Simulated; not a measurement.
**Na2Cl (R-3m): cell relaxations under several functionals from a Python script**

The task is cell relaxations under several functionals, for Na2Cl (R-3m).

Program: an electronic-structure code through its Python package. The levels of theory stand in the script. These are calculated values, not measurements.

### Step 1. Starting point

The structure is trigonal, space group R-3m (No. 166). Conventional cell: a = 3.935 Å, b = 3.935 Å, c = 20.187 Å, α = 90.00°, β = 90.00°, γ = 120.00°. Na (site symmetry 3m) is surrounded by 3 Cl at 2.84 Å. Cl (site symmetry -3m) has 6 Na at 2.84 Å as nearest neighbours.

The script holds or builds the structure itself.

### Step 2. The code

File na2cl_lattice.py:

```python
"""Relaxed cell of Na2Cl under several functionals."""

import warnings

import dft
from ase import Atoms
import numpy as np

config = {
    "mesh": (4, 4, 4),
    "beta": 0.5,
    "smearing": "gaussian",
    "sigma": 0.3,
    "cutoff_ev": 380,
    "force_tol": 0.01,
}

def edges_and_angles(cell):
    cell = np.asarray(cell)
    a, b, c = np.linalg.norm(cell, axis=1)
    cosines = cell[1] @ cell[2] / (b * c), cell[0] @ cell[2] / (a * c), cell[0] @ cell[1] / (a * b)
    return (a, b, c, *np.degrees(np.arccos(cosines)))

warnings.simplefilter("ignore", dft.DeckWarning)

atoms = Atoms(
    ["Na", "Na", "Cl"],
    scaled_positions=[
        (0.751074, 0.751074, 0.751074),
        (0.248926, 0.248926, 0.248926),
        (0.0, 0.0, 0.0),
    ],
    cell=[
        (1.967387, 1.135872, 6.729078),
        (-1.967387, 1.135872, 6.729078),
        (0.0, -2.271743, 6.729078),
    ],
    pbc=True,
)
cell = dft.Crystal.from_ase(atoms)

base = (
    cell.calculation()
    .kpoints(*config["mesh"], shift=0.5)
    .mixing("broyden", beta=config["beta"])
    .occupations(config["smearing"], width=config["sigma"])
    .basis(config["cutoff_ev"], xc_grid=3)
    .initial_density(normalization="atom")
    .relax(cell=True, force_tolerance=config["force_tol"])
)

levels = [("blyp", "d3bj"), ("pbesol", "d3bj"), ("lda", "none")]
print("level            a       b       c    alpha   beta  gamma  V/atom  steps")
for name, dispersion in levels:
    seen = []
    run = base.functional(name, dispersion=dispersion).session().plan()
    out = run.execute(on_event=lambda e: seen.append(e) if e["event"] == "relax_step" else None)
    cell = out.lattice.cell_ang
    label = name if dispersion == "none" else f"{name}+{dispersion}"
    print("{:13s} {:7.4f} {:7.4f} {:7.4f} {:6.2f} {:6.2f} {:6.2f}".format(label, *edges_and_angles(cell)), f"{abs(np.linalg.det(cell)) / len(out.lattice.sites):7.3f} {len(seen):5d}")
```

### Step 3. Launch

The run is started by

```sh
$ python na2cl_lattice.py
```

Standard output:

```text
level            a       b       c    alpha   beta  gamma  V/atom  steps
blyp+d3bj      6.7744  6.7744  6.7744  32.16  32.16  32.16  26.089     6
pbesol+d3bj    6.8654  6.8654  6.8654  31.84  31.84  31.84  26.665     7
lda            6.8504  6.8504  6.8504  31.92  31.92  31.92  26.614     6
```

Wall time 22 s (1 thread of Arm Neoverse V1, shared host); peak memory 0.39 GiB.

### Step 4. The runs side by side

From the records of these 3 runs:

| run | functional | dispersion | energy (eV/atom) | final volume (Å³/atom) | pressure (GPa) | SCF cycles in all | CPU time (s) |
| --- | --- | --- | --- | --- | --- | --- | --- |
| 1 | blyp | d3bj | -1356.0427 | 26.09 | -0.03 | 33 | 6.6 |
| 2 | pbesol | d3bj | -1338.7963 | 26.67 | -0.02 | 37 | 7 |
| 3 | lda | none | -1326.8819 | 26.61 | -0.03 | 35 | 5.2 |

Energies are free energies F = E - TS of the smeared occupations. Totals under unlike functionals or potentials can't be compared directly.

### Step 5. How the relaxation of run 1 went

Relaxation path:

```csv
step,energy from step 1 (eV/cell),largest force component (eV/Å),pressure (GPa),volume (Å³)
1,0.0000,0.0777,-1.55,90.22
2,-0.0486,0.2883,-0.89,80.50
3,-0.0757,0.0127,0.01,78.43
4,-0.0759,0.0032,0.01,78.31
5,-0.0760,0.0013,0.00,78.27
6,-0.0750,0.0012,-0.03,78.27
```

Step 1 is the start. Step 6 repeats the geometry before it on a plane-wave basis chosen anew for that cell, so its energy need not be comparable with the rows above. The cutoff lies under the recommended one, as the log warns, so the cell and pressures carry a basis error.

Lengths and angles in the start's conventional setting:

|  | before | after | change |
| --- | --- | --- | --- |
| a (Å) | 3.935 | 3.752 | -4.6 % |
| b (Å) | 3.935 | 3.752 | -4.6 % |
| c (Å) | 20.187 | 19.256 | -4.6 % |
| volume (Å³/atom) | 30.07 | 26.09 | -13.3 % |
| shortest distance (Å) | 2.840 | 2.767 | -2.6 % |
| space group (0.01 Å) | R-3m | R-3m | same |

The run keeps the 12 symmetry operations of the start, so it could not have lowered the symmetry.

### Step 6. How the relaxation of run 3 went

Relaxation path:

| step | E - E(step 1) (eV/cell) | largest force component (eV/Å) | pressure (GPa) | volume (Å³) |
| --- | --- | --- | --- | --- |
| 1 | 0.0000 | 0.1139 | -1.64 | 90.22 |
| 2 | -0.0384 | 0.1624 | -1.02 | 84.01 |
| 3 | 0.0899 | 0.7348 | 3.02 | 75.64 |
| 4 | -0.0574 | 0.0330 | 0.05 | 79.89 |
| 5 | -0.0579 | 0.0050 | 0.00 | 79.84 |
| 6 | -0.0572 | 0.0050 | -0.03 | 79.84 |

Step 1 is the start. Step 6 repeats the geometry before it on a plane-wave basis chosen anew for that cell, so its energy need not be comparable with the rows above. Step 3 was tried and not accepted. The cutoff lies under the recommended one, as the log warns, so the cell and pressures carry a basis error.

Lengths and angles in the start's conventional setting:

|  | before | after | change |
| --- | --- | --- | --- |
| a (Å) | 3.935 | 3.767 | -4.3 % |
| b (Å) | 3.935 | 3.767 | -4.3 % |
| c (Å) | 20.187 | 19.488 | -3.5 % |
| volume (Å³/atom) | 30.07 | 26.61 | -11.5 % |
| shortest distance (Å) | 2.840 | 2.744 | -3.4 % |
| space group (0.01 Å) | R-3m | R-3m | same |

Forces and stress were held to the start's 12 operations: a distortion of lower symmetry was not tested.

### Step 7. Summary of results

```
                                  quantity                value
                             runs compared                    3
Na2Cl (run 1): relaxed volume, space group  26.09 Å³/atom, R-3m
Na2Cl (run 2): relaxed volume, space group  26.67 Å³/atom, R-3m
Na2Cl (run 3): relaxed volume, space group  26.61 Å³/atom, R-3m
```

What this shows: From smallest to largest: BLYP+D3BJ (26.09 Å³ an atom, -13.3 % against the start), LDA (26.61 Å³ an atom, -11.5 % against the start) and PBEsol+D3BJ (26.67 Å³ an atom, -11.3 % against the start). The spread is 2.2 % in volume. In run 3, the volume shrank by 11.5 % over 3 moves, and the space group stayed R-3m. The cutoff lies under the one recommended for these potentials. The cell holds an odd number of electrons and is run without spin, so a magnetic state may lie lower. BLYP and dispersion corrections can be off by several per cent in the lattices of metals, and by several GPa in the pressure at a fixed cell. For a metal this mesh is coarse. Edges and angles that the script prints are those of the cell as typed, here a primitive one. This cell is a computed structure, which may not be the phase found in nature. The script silences the warnings on its input, which a real study should read.
